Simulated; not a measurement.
**ZnPt: a jump into a vacancy on the Zn sites**

The task, for ZnPt: relax the cell and find the energy that an atom of Zn needs to jump into a neighbouring vacancy.

Computed with an electronic-structure code (DFT PBE, scalar-relativistic, plane waves, PAW, unless a step's input says otherwise).

### Step 1. The starting structure

It takes space group P4/mmm (No. 123, tetragonal). Conventional cell: a = 2.864 Å, b = 2.864 Å, c = 3.510 Å, α = 90.00°, β = 90.00°, γ = 90.00°. Zn (site symmetry 4/mmm) has 8 Pt at 2.68 Å and 4 Zn at 2.86 Å as nearest neighbours. Pt (site symmetry 4/mmm) has 8 Zn at 2.68 Å and 4 Pt at 2.86 Å as nearest neighbours.

Coordinates:

```xyz
2
Lattice="2.8640 0.0000 0.0000 0.0000 2.8640 0.0000 0.0000 0.0000 3.5100" Properties=species:S:1:pos:R:3 pbc="T T T"
Zn    1.4320    1.4320    1.7550
Pt    0.0000    0.0000    0.0000
```

The structure comes from the Crystallography Open Database.

### Step 2. A first look at the start

File input.yaml:

```yaml
crystal:
  lattice:
    - [2.864, 0.0, 0.0]
    - [0.0, 2.864, 0.0]
    - [0.0, 0.0, 3.51]
  atoms:
    - { symbol: Zn, position: [0.5, 0.5, 0.5] }
    - { symbol: Pt, position: [0.0, 0.0, 0.0] }
basis:
  ecutwfc: 420
kpoints:
  mp_grid: { grid: [6, 6, 6] }
hamiltonian:
  xc: pbe
scf:
  occupations: { method: gaussian, width: 0.1 }
output:
  forces: true
  stress: true
  eigenvalues: true
```

Command:

```bash
> dft run input.yaml --threads 4 --pin off --max-ram 2560MiB --backend cpu --events-out ev --progress --plain --runs-dir out
```

The log of the run (excerpt; [...] marks lines left out):

```text
[...]
Pseudopotentials: kind: paw
Pseudopotential: Zn, paw, valence charge 12, recommended cutoff 420 eV (normal), Zn.paw
Pseudopotential: Pt, paw, valence charge 18, recommended cutoff 420 eV (normal), Pt.paw
Functional definition: PBE
[...]
Crystal: 2 atoms, lattice volume = 28.791 Å³
Basis set: ecut = 420 eV, 559 PW (Γ), exchange–correlation on 40×40×48 points (8 copies of the dense FFT grid, shifted against one another)
Bands: 19, of which v1, the nominal top of the filled ones, is band 15 counted from 1 (14 counted from 0)
Symmetry: 16 space group operations
Space group: P4/mmm (ITA 123), of the structure as read, at distance tolerance 3.1e-5 Å
k-points: 40 of 216
[...]
Free energy (F): -15843.161126 eV
[...]
E sigma→0 (E₀):  -15843.158873 eV
Entropy (-TS):   -0.004507 eV (-2.254 meV/atom)
Fermi energy:    18.086719 eV
[...]
--- Forces (eV/Å), atoms counted from 1 ---
  atom   1  Zn     0.00000000    -0.00000000    -0.00000000
  atom   2  Pt    -0.00000000     0.00000000     0.00000000
[...]
--- Stress (GPa, compression-positive) ---
        1.936779      -0.000000      -0.000000
       -0.000000       1.936779      -0.000000
       -0.000000      -0.000000       3.436045
  P = ⅓ Tr σ = 2.4365 GPa (24.365 kbar)
--- Band table (eV; the first three rows and the last of 40) ---
  k-point 0: bands = ["-80.3207", "-34.5400", "-34.4918", "-34.4918", "7.5793", "10.2542", "10.3048", "11.0549", "11.0549", "11.2842", "13.3437", "13.9681", "16.4201", "16.4201", "16.9648", "20.4006", "26.3226", "26.3226", "26.8221"]
[...]
```

It took 0.41 s on 4 threads of Intel Xeon at 2.30GHz, shared host; peak memory 0.38 GiB.

Read-out: pressure 2.4 GPa, largest force 0.00 eV/Å, gap on this mesh none (metal). By this gap the next run takes a mesh of 14×14×12.

### Step 3. Full relaxation

Changes to input.yaml since step 2:

```diff
@@ -11,3 +11,3 @@
 kpoints:
-  mp_grid: { grid: [6, 6, 6] }
+  mp_grid: { grid: [14, 14, 12] }
 hamiltonian:
@@ -20 +20,10 @@
   eigenvalues: true
+  write_density: true
+  write_potential: true
+  elf: true
+  volumetric_format: npy
+relax:
+  adjacent_minimum: "off"
+  f_tol: 0.005
+  max_steps: 80
+  cell: { stress_tol: 0.05 }
```

Command:

```bash
> dft run input.yaml --threads 4 --pin off --max-ram 2560MiB --backend cpu --events-out ev --progress --plain --runs-dir out
```

The log of the run:

```text
Engine: dft, x86_64-unknown-linux-gnu
[... 4 set-up lines as earlier in the session ...]
  parameter kappa = 0.804
  parameter beta = 0.06672455060314922
  exchange = pbe_x(kappa = kappa, mu = beta*pi^2/3)
  correlation = pbe_c(beta = beta)
Crystal: 2 atoms, lattice volume = 28.791 Å³
Basis set: ecut = 420 eV, 559 PW (Γ), exchange–correlation on 40×40×48 points (8 copies of the dense FFT grid, shifted against one another)
Bands: 19, of which v1, the nominal top of the filled ones, is band 15 counted from 1 (14 counted from 0)
[... 2 set-up lines as earlier in the session ...]
k-points: 252 of 2352
Non-local potential: Zn, projectors of the file, l = 0: 2, l = 1: 2, l = 2: 3, l = 3: 1
Non-local potential: Pt, projectors of the file, l = 0: 3, l = 1: 2, l = 2: 2, l = 3: 1
PAW form: soft (Blöchl's): semilocal exchange-correlation on the pseudo side does not see the compensation charge
PAW one-centre angular grid: Zn, 590 points (default); XC on 64 Gauss nodes
PAW one-centre angular grid: Pt, 590 points (default); XC on 64 Gauss nodes
Initial density: superposition of atomic densities (neutral atoms: chi_scale 0, normalization atom), corrected by the library's trained network
Initial wavefunctions: pseudopotential atomic-orbital guess
Functional: x = pbe(κ = 0.804, μ = 0.2195149727645171), c = pbe(β = 0.06672455060314922)
SCF iter   1: F=—  HF=-15843.163562 eV  |F-HF|=—  |Δ(HF+E_count)|=         —  Δρ=4.39e-3  dr2=4.79e-3  ethr=1.77e-3  ⟨swp⟩=4.9  Hψ=20491  notcnv=0
preconditioner: auto → none  [metal: Δε(μ)=0.016 eV  Ē_g=11.683 eV  σ=0.100 eV  W_gap=0.09  n_scr=6 (ndim 8)  ℏωp=32.5 eV  f_vac=0.000  D(μ)=0.44/eV (n_scr^D=0)  sad-step TF]
SCF iter   2: F=—  HF=-15843.164262 eV  |F-HF|=—  |Δ(HF+E_count)|=   7.00e-4  Δρ=2.60e-3  dr2=2.39e-3  ethr=1.60e-5  ⟨swp⟩=2.0  Hψ=8042  notcnv=0
SCF iter   3: F=—  HF=-15843.163776 eV  |F-HF|=—  |Δ(HF+E_count)|=   4.86e-4  Δρ=5.15e-4  dr2=4.11e-5  ethr=7.95e-6  ⟨swp⟩=2.0  Hψ=6250  notcnv=0
SCF iter   4: F=—  HF=-15843.163754 eV  |F-HF|=—  |Δ(HF+E_count)|=   2.23e-5  Δρ=2.37e-4  dr2=9.82e-6  ethr=1.37e-7  ⟨swp⟩=2.0  Hψ=7505  notcnv=0
SCF iter   5: F=—  HF=-15843.163750 eV  |F-HF|=—  |Δ(HF+E_count)|=   4.35e-6  Δρ=4.90e-5  dr2=3.37e-7  ethr=3.27e-8  ⟨swp⟩=2.0  Hψ=6965  notcnv=0
SCF iter   6: F=-15843.163750 eV  HF=-15843.163750 eV  |F-HF|=3.44e-10  |Δ(HF+E_count)|=   1.45e-7  Δρ=6.59e-6  dr2=7.96e-9  ethr=3.33e-10  ⟨swp⟩=8.9  Hψ=31874  notcnv=0
SCF 1 converged in 6 iterations: F = -15843.163750 eV  dr2 = 7.96e-9
relax step   1: F+E_penalty+E_count = -15843.16374981 eV  Δ(F+E_penalty+E_count) = +0.000e0 eV  max|allowed force component| = 1.560e-28 eV/Å  Δτ_max = 0.0000 Å  P = +2.483 GPa  Ω = 28.791 Å³  (6 SCF iters, dr2 threshold 1.00e-7 eV, accepted)
Crystal: 2 atoms, lattice volume = 29.387 Å³
Basis set: ecut = 420 eV, 575 PW (Γ), exchange–correlation on 40×40×48 points (8 copies of the dense FFT grid, shifted against one another)
Initial density: handed on by an earlier stage of this run
Initial wavefunctions: those handed on with the density
iter 1 solved again at ethr=6.31e-6 eV; its pass at ethr=3.10e-3 eV (dr2=1.89e-3 eV) is discarded
SCF iter   1: F=—  HF=-15843.166022 eV  |F-HF|=—  |Δ(HF+E_count)|=         —  Δρ=2.24e-3  dr2=2.16e-3  ethr=6.31e-6  ⟨swp⟩=1.2  Hψ=26080  notcnv=0
preconditioner: auto → none  [metal: Δε(μ)=0.045 eV  Ē_g=11.498 eV  σ=0.100 eV  W_gap=0.25  n_scr=6 (ndim 8)  ℏωp=32.1 eV  f_vac=0.000  D(μ)=0.41/eV (n_scr^D=0)]
SCF iter   2: F=—  HF=-15843.165556 eV  |F-HF|=—  |Δ(HF+E_count)|=   4.66e-4  Δρ=7.52e-4  dr2=1.36e-4  ethr=6.31e-6  ⟨swp⟩=2.0  Hψ=5521  notcnv=0
SCF iter   3: F=—  HF=-15843.165505 eV  |F-HF|=—  |Δ(HF+E_count)|=   5.07e-5  Δρ=1.79e-4  dr2=6.66e-6  ethr=4.52e-7  ⟨swp⟩=2.1  Hψ=7650  notcnv=0
SCF iter   4: F=—  HF=-15843.165505 eV  |F-HF|=—  |Δ(HF+E_count)|=   3.27e-7  Δρ=7.71e-5  dr2=9.15e-7  ethr=2.22e-8  ⟨swp⟩=2.0  Hψ=7447  notcnv=0
iter 5 did not close the SCF: its close was put off for the readings that it lacked (scf_convergence_deferred on its scf_iter line)
SCF iter   5: F=-15843.165505 eV  HF=-15843.165505 eV  |F-HF|=6.65e-9  |Δ(HF+E_count)|=   3.26e-7  Δρ=1.42e-5  dr2=1.85e-8  ethr=3.05e-9  ⟨swp⟩=2.1  Hψ=6858  notcnv=0
SCF iter   6: F=-15843.165505 eV  HF=-15843.165505 eV  |F-HF|=9.82e-11  |Δ(HF+E_count)|=   1.11e-8  Δρ=1.43e-6  dr2=1.97e-10  ethr=6.17e-11  ⟨swp⟩=5.1  Hψ=28466  notcnv=0
SCF 2 converged in 6 iterations: F = -15843.165505 eV  dr2 = 1.97e-10
relax step   2: F+E_penalty+E_count = -15843.16550466 eV  Δ(F+E_penalty+E_count) = -1.755e-3 eV  max|allowed force component| = 4.930e-32 eV/Å  Δτ_max = 0.0000 Å  P = -1.190 GPa  Ω = 29.387 Å³  energy of the carried Pulay correction = -4.725e-4 eV  (6 SCF iters, dr2 threshold 2.00e-7 eV, accepted)
Crystal: 2 atoms, lattice volume = 29.191 Å³
iter 1 solved again at ethr=7.38e-7 eV; its pass at ethr=3.10e-3 eV (dr2=2.22e-4 eV) is discarded
SCF iter   1: F=—  HF=-15843.166527 eV  |F-HF|=—  |Δ(HF+E_count)|=         —  Δρ=7.49e-4  dr2=2.28e-4  ethr=7.38e-7  ⟨swp⟩=2.0  Hψ=25686  notcnv=0
preconditioner: auto → none  [metal: Δε(μ)=0.061 eV  Ē_g=11.555 eV  σ=0.100 eV  W_gap=0.32  n_scr=6 (ndim 8)  ℏωp=32.2 eV  f_vac=0.000  D(μ)=0.41/eV (n_scr^D=0)]
SCF iter   2: F=—  HF=-15843.166483 eV  |F-HF|=—  |Δ(HF+E_count)|=   4.43e-5  Δρ=2.55e-4  dr2=1.35e-5  ethr=7.38e-7  ⟨swp⟩=2.0  Hψ=5578  notcnv=0
SCF iter   3: F=—  HF=-15843.166459 eV  |F-HF|=—  |Δ(HF+E_count)|=   2.33e-5  Δρ=6.37e-5  dr2=1.02e-6  ethr=4.51e-8  ⟨swp⟩=2.1  Hψ=8267  notcnv=0
iter 4 did not close the SCF: its close was put off for the readings that it lacked (scf_convergence_deferred on its scf_iter line)
SCF iter   4: F=-15843.166459 eV  HF=-15843.166459 eV  |F-HF|=8.57e-8  |Δ(HF+E_count)|=   9.74e-8  Δρ=2.17e-5  dr2=7.08e-8  ethr=3.41e-9  ⟨swp⟩=2.0  Hψ=7216  notcnv=0
iter 5 did not close the SCF: its close was put off for the readings that it lacked (scf_convergence_deferred on its scf_iter line)
SCF iter   5: F=-15843.166459 eV  HF=-15843.166459 eV  |F-HF|=3.91e-10  |Δ(HF+E_count)|=   2.05e-8  Δρ=4.70e-6  dr2=2.07e-9  ethr=2.36e-10  ⟨swp⟩=2.0  Hψ=6712  notcnv=0
SCF iter   6: F=-15843.166459 eV  HF=-15843.166459 eV  |F-HF|=3.27e-11  |Δ(HF+E_count)|=   1.27e-9  Δρ=7.55e-7  dr2=8.18e-11  ethr=6.88e-12  ⟨swp⟩=4.7  Hψ=25490  notcnv=0
SCF 3 converged in 6 iterations: F = -15843.166459 eV  dr2 = 8.18e-11
relax step   3: F+E_penalty+E_count = -15843.16645927 eV  Δ(F+E_penalty+E_count) = -9.546e-4 eV  max|allowed force component| = 3.155e-30 eV/Å  Δτ_max = 0.0000 Å  P = -0.027 GPa  Ω = 29.191 Å³  energy of the carried Pulay correction = -3.181e-4 eV  (6 SCF iters, dr2 threshold 2.00e-7 eV, accepted)
Crystal: 2 atoms, lattice volume = 29.186 Å³
iter 1 solved again at ethr=3.02e-9 eV; its pass at ethr=3.10e-3 eV (dr2=9.05e-7 eV) is discarded
SCF iter   1: F=—  HF=-15843.166484 eV  |F-HF|=—  |Δ(HF+E_count)|=         —  Δρ=4.37e-5  dr2=2.74e-7  ethr=3.02e-9  ⟨swp⟩=3.2  Hψ=27833  notcnv=0
preconditioner: auto → none  [metal: Δε(μ)=0.064 eV  Ē_g=11.557 eV  σ=0.100 eV  W_gap=0.34  n_scr=6 (ndim 8)  ℏωp=32.2 eV  f_vac=0.000  D(μ)=0.41/eV (n_scr^D=0)]
SCF iter   2: F=—  HF=-15843.166468 eV  |F-HF|=—  |Δ(HF+E_count)|=   1.53e-5  Δρ=2.01e-5  dr2=4.01e-8  ethr=9.15e-10  ⟨swp⟩=1.4  Hψ=5256  notcnv=0
iter 3 did not close the SCF: its close was put off for the readings that it lacked (scf_convergence_deferred on its scf_iter line)
SCF iter   3: F=-15843.166468 eV  HF=-15843.166468 eV  |F-HF|=7.68e-10  |Δ(HF+E_count)|=   2.26e-9  Δρ=3.55e-6  dr2=1.77e-9  ethr=1.34e-10  ⟨swp⟩=1.0  Hψ=4809  notcnv=0
iter 4 did not close the SCF: its close was put off for the readings that it lacked (scf_convergence_deferred on its scf_iter line)
SCF iter   4: F=-15843.166468 eV  HF=-15843.166468 eV  |F-HF|=1.31e-10  |Δ(HF+E_count)|=  4.37e-11  Δρ=6.40e-7  dr2=5.77e-11  ethr=5.89e-12  ⟨swp⟩=2.0  Hψ=7497  notcnv=0
iter 5 did not close the SCF: its close was put off for the readings that it lacked (scf_convergence_deferred on its scf_iter line)
SCF iter   5: F=-15843.166468 eV  HF=-15843.166468 eV  |F-HF|=7.28e-12  |Δ(HF+E_count)|=  4.00e-11  Δρ=2.54e-7  dr2=8.23e-12  ethr=1.00e-12  ⟨swp⟩=2.0  Hψ=6148  notcnv=0
SCF iter   6: F=-15843.166468 eV  HF=-15843.166468 eV  |F-HF|=5.46e-12  |Δ(HF+E_count)|=  5.46e-12  Δρ=4.91e-8  dr2=2.70e-13  ethr=1.00e-12  ⟨swp⟩=4.0  Hψ=20782  notcnv=0
SCF 4 converged in 6 iterations: F = -15843.166468 eV  dr2 = 2.70e-13
relax step   4: F+E_penalty+E_count = -15843.16646849 eV  Δ(F+E_penalty+E_count) = -9.227e-6 eV  max|allowed force component| = 1.341e-29 eV/Å  Δτ_max = 0.0000 Å  P = +0.009 GPa  Ω = 29.186 Å³  energy of the carried Pulay correction = -3.138e-4 eV  (6 SCF iters, accepted)
Initial wavefunctions: pseudopotential atomic-orbital guess (no wavefunctions were taken with the density)
iter 1 solved again at ethr=3.14e-8 eV; its pass at ethr=3.10e-3 eV (dr2=9.43e-6 eV) is discarded
SCF iter   1: F=—  HF=-15843.166765 eV  |F-HF|=—  |Δ(HF+E_count)|=         —  Δρ=2.23e-4  dr2=3.77e-7  ethr=3.14e-8  ⟨swp⟩=3.0  Hψ=34675  notcnv=0
SCF iter   2: F=—  HF=-15843.166782 eV  |F-HF|=—  |Δ(HF+E_count)|=   1.65e-5  Δρ=1.15e-4  dr2=1.93e-7  ethr=1.26e-9  ⟨swp⟩=2.0  Hψ=6542  notcnv=0
SCF iter   3: F=—  HF=-15843.166791 eV  |F-HF|=—  |Δ(HF+E_count)|=   9.39e-6  Δρ=2.64e-5  dr2=3.77e-8  ethr=6.44e-10  ⟨swp⟩=2.0  Hψ=6702  notcnv=0
SCF iter   4: F=—  HF=-15843.166791 eV  |F-HF|=—  |Δ(HF+E_count)|=   3.75e-7  Δρ=3.47e-6  dr2=2.08e-10  ethr=1.26e-10  ⟨swp⟩=2.0  Hψ=7223  notcnv=0
iter 5 did not close the SCF: its close was put off for the readings that it lacked (scf_convergence_deferred on its scf_iter line)
SCF iter   5: F=-15843.166791 eV  HF=-15843.166791 eV  |F-HF|=3.71e-10  |Δ(HF+E_count)|=   8.62e-9  Δρ=7.29e-7  dr2=9.46e-12  ethr=1.00e-12  ⟨swp⟩=1.2  Hψ=4910  notcnv=0
SCF iter   6: F=-15843.166791 eV  HF=-15843.166791 eV  |F-HF|=0.00e0  |Δ(HF+E_count)|=  3.67e-10  Δρ=2.85e-8  dr2=1.76e-13  ethr=1.00e-12  ⟨swp⟩=4.0  Hψ=20360  notcnv=0
SCF 5 converged in 6 iterations: F = -15843.166791 eV  dr2 = 1.76e-13
relax step   5: F+E_penalty+E_count = -15843.16679145 eV  Δ(F+E_penalty+E_count) = -3.230e-4 eV  max|allowed force component| = 1.183e-29 eV/Å  Δτ_max = 0.0000 Å  P = +0.005 GPa  Ω = 29.186 Å³  stress off target by 2.98e-2 GPa  SCF on the basis re-selected at this cell (its energy is not comparable with the rows above)  (6 SCF iters)
basis re-selected at this cell: Δ(F+E_penalty+E_count) = -3.230e-4 eV, ΔP = -0.003 GPa vs the last step (what re-selecting the basis moved, of the pressure what is left beyond the Pulay correction that the steps carried, after the strain that the cell walked since its last selection, with what the two solves' SCF thresholds leave and, on support functions, any second-order correction that the steps lacked; it is no measure of the basis error at this ecutwfc). This SCF's stress stands 2.98e-2 GPa from its target on what of the cell is left free (relax.cell.stress_tol is 5.00e-2 GPa) and its largest allowed force component is 1.18e-29 eV/Å (relax.f_tol is 5.00e-3 eV/Å): within both
SCF converged after 6 iterations
Free energy (F): -15843.166791 eV
Harris-Foulkes:  -15843.166791 eV  (|F-HF|=0.00e0)
Internal energy: -15843.164765 eV  (E = F + TS)
E sigma→0 (E₀):  -15843.165778 eV
Entropy (-TS):   -0.002026 eV (-1.013 meV/atom)
Fermi energy:    17.611424 eV
--- Per-component energies (eV) ---
  E_band       = -94.369952
  E_kinetic    = 770.205500
  E_local      = -3030.332428  (includes V_loc(G=0)·N_el)
  E_nonlocal   = 812.533833
  E_hartree    = 1196.607763
  E_xc         = -399.989260
  E_vxc        = -356.188366  (∫ρ·V_xc dr)
  E_paw        = -11280.936581  (= ΣΔE_a)
  E_vpaw       = -683.803872  (= ΣTr[D̂ρ^β])
  E_aug_tail   = -0.000150  (compensation charges beyond the density's cutoff)
  E_ewald      = -3911.253443
  E_smearing   = -0.002026  (= −TS)
  E_closure    = -0.000000  (closes the sum)
  Σ components = -15843.166791   (vs F -15843.166791, Δ=0.00e0)
--- Forces (eV/Å), atoms counted from 1 ---
  atom   1  Zn    -0.00000000    -0.00000000     0.00000000
  atom   2  Pt    -0.00000000     0.00000000     0.00000000
  max |Σ_I F_I| component: 2.68e-29 eV/Å
--- Stress (GPa, compression-positive) ---
       -0.006848      -0.000000      -0.000000
       -0.000000      -0.006848      -0.000000
       -0.000000      -0.000000       0.029774
  P = ⅓ Tr σ = 0.0054 GPa (0.054 kbar)
--- Band table (eV; the first three rows and the last of 252) ---
  k-point 0: bands = ["-80.5700", "-34.8048", "-34.7368", "-34.7368", "7.3868", "9.9930", "10.0327", "10.7520", "10.7520", "10.9674", "13.1249", "13.7078", "16.1288", "16.1288", "16.6821", "20.0894", "25.9469", "25.9469", "26.3596"]
  k-point 1: bands = ["-80.5700", "-34.8058", "-34.7368", "-34.7368", "7.4878", "10.0167", "10.0497", "10.7583", "10.7583", "10.9703", "13.1058", "13.6741", "16.0637", "16.0637", "16.6776", "19.5534", "26.1424", "26.1424", "27.0664"]
  k-point 2: bands = ["-80.5700", "-34.8087", "-34.7366", "-34.7366", "7.7864", "10.0822", "10.0974", "10.7760", "10.7760", "10.9783", "13.0524", "13.5555", "15.8918", "15.8918", "16.6654", "18.4160", "26.7045", "26.7045", "28.7255"]
  k-point 251: bands = ["-80.5569", "-34.8876", "-34.8876", "-34.7880", "10.3002", "10.4879", "10.4879", "11.0468", "11.2358", "12.0914", "12.6438", "12.6438", "16.3526", "17.7978", "20.3192", "22.7257", "22.7257", "23.1085", "24.5055"]
--- Relaxed structure (4 steps of the walk, 4 accepted, 1 SCFs on fresh bases) ---
  F+E_penalty+E_count = -15843.16679145 eV   max|allowed force component| = 1.183e-29 eV/Å   (the final SCF, on the basis selected at the relaxed cell)
  cell:  # Å, volume = 29.1860 Å³
    - [2.877316746204065, 2.879491277734251e-33, 7.198728194335627e-34]
    - [2.879491277734251e-33, 2.877316746204065, 6.74880768218965e-34]
    - [8.822463673923901e-34, 8.271059694303657e-34, 3.525321891089746]
  atoms:
    - { symbol: Zn, position: [0.49999999999999994, 0.49999999999999994, 0.5] }
    - { symbol: Pt, position: [-7.907210655340996e-34, 1.0835562451713824e-36, -5.358378807167124e-38] }
```

Run time: 7.5 s. Hardware: 4 threads of Intel Xeon at 2.30GHz, shared host; peak memory 0.52 GiB.

Relaxation path:

| step | E - E(step 1) (eV/cell) | largest force component (eV/Å) | pressure (GPa) | volume (Å³) |
| --- | --- | --- | --- | --- |
| 1 | 0.0000 | 0.0000 | 2.48 | 28.79 |
| 2 | -0.0018 | 0.0000 | -1.19 | 29.39 |
| 3 | -0.0027 | 0.0000 | -0.03 | 29.19 |
| 4 | -0.0027 | 0.0000 | 0.01 | 29.19 |
| 5 | -0.0030 | 0.0000 | 0.01 | 29.19 |

Step 1 is the start. Step 5 repeats the geometry before it on a plane-wave basis chosen anew for that cell, so its energy need not be comparable with the rows above.

|  | before | after | change |
| --- | --- | --- | --- |
| a (Å) | 2.864 | 2.877 | +0.5 % |
| b (Å) | 2.864 | 2.877 | +0.5 % |
| c (Å) | 3.510 | 3.525 | +0.4 % |
| volume (Å³/atom) | 14.40 | 14.59 | +1.4 % |
| shortest distance (Å) | 2.680 | 2.692 | +0.5 % |
| space group (0.01 Å) | P4/mmm | P4/mmm | same |

The run keeps the 16 symmetry operations of the start, so it could not have lowered the symmetry.

Density in a lattice plane of the grid's cell (edges 2.88 and 3.53 Å, at 0.000 of the third edge), which holds Pt.

Ten even steps from '0' (0.15 e/Å³) to '9' (11.95 e/Å³):
```
98764210000000124678
77643100000000013467
54431100000000011344
22211000000000001122
11000000000000000001
00000000000000000000
00000000000000000000
00000000000000000000
00000000000000000000
00000000000000000000
00000000000000000000
00000000000000000000
00000000000000000000
00000000000000000000
11000000000000000001
22211000000000001122
54431100000000011344
77643100000000013467
98764210000000124678
99864210000000124689
```
Columns run along the first of these edges and rows up along the second, over one cell in 20 and 20 even steps from the bottom left corner. Atoms in the plane (fractional): Pt at (1.00, 1.00).

ELF in the same plane.

Ten even steps from ' ' (0.17) to '@' (0.67):
```
@@@@@@@@%%**==::..::::::..::==**%%@@@@@@
@@@@@@%%##++--::..::::::..::--++##%%@@@@
@@@@%%##**==::....::::::....::==**##%%@@
####**++==--::::::::::::::::::--==++**##
++++==----::::::::::::::::::::::----==++
----::::::::::::::::::::::::::::::::::--
::......................................
........................................
            ......      ......          
                                        
            ......      ......          
........................................
::......................................
----::::::::::::::::::::::::::::::::::--
++++==----::::::::::::::::::::::----==++
####**++==--::::::::::::::::::--==++**##
@@@@%%##**==::....::::::....::==**##%%@@
@@@@@@%%##++--::..::::::..::--++##%%@@@@
@@@@@@@@%%**==::..::::::..::==**%%@@@@@@
@@@@@@@@%%**==::..::::::..::==**%%@@@@@@
```
Columns run along the first of these edges and rows up along the second, over one cell in 20 and 20 even steps from the bottom left corner. Atoms in the plane (fractional): Pt at (1.00, 1.00).

Both are smooth fields of the valence electrons: close to the nuclei they are not physical.

### Step 4. Setting up the jump

The supercell lacks one Zn atom, at fractional position (0.125, 0.375, 0.750), and holds 31 atoms. Atom 2 (Zn), 2.88 Å away, is to jump into the empty site. The cell is fixed.

(Part 1 of 3 ends here.)
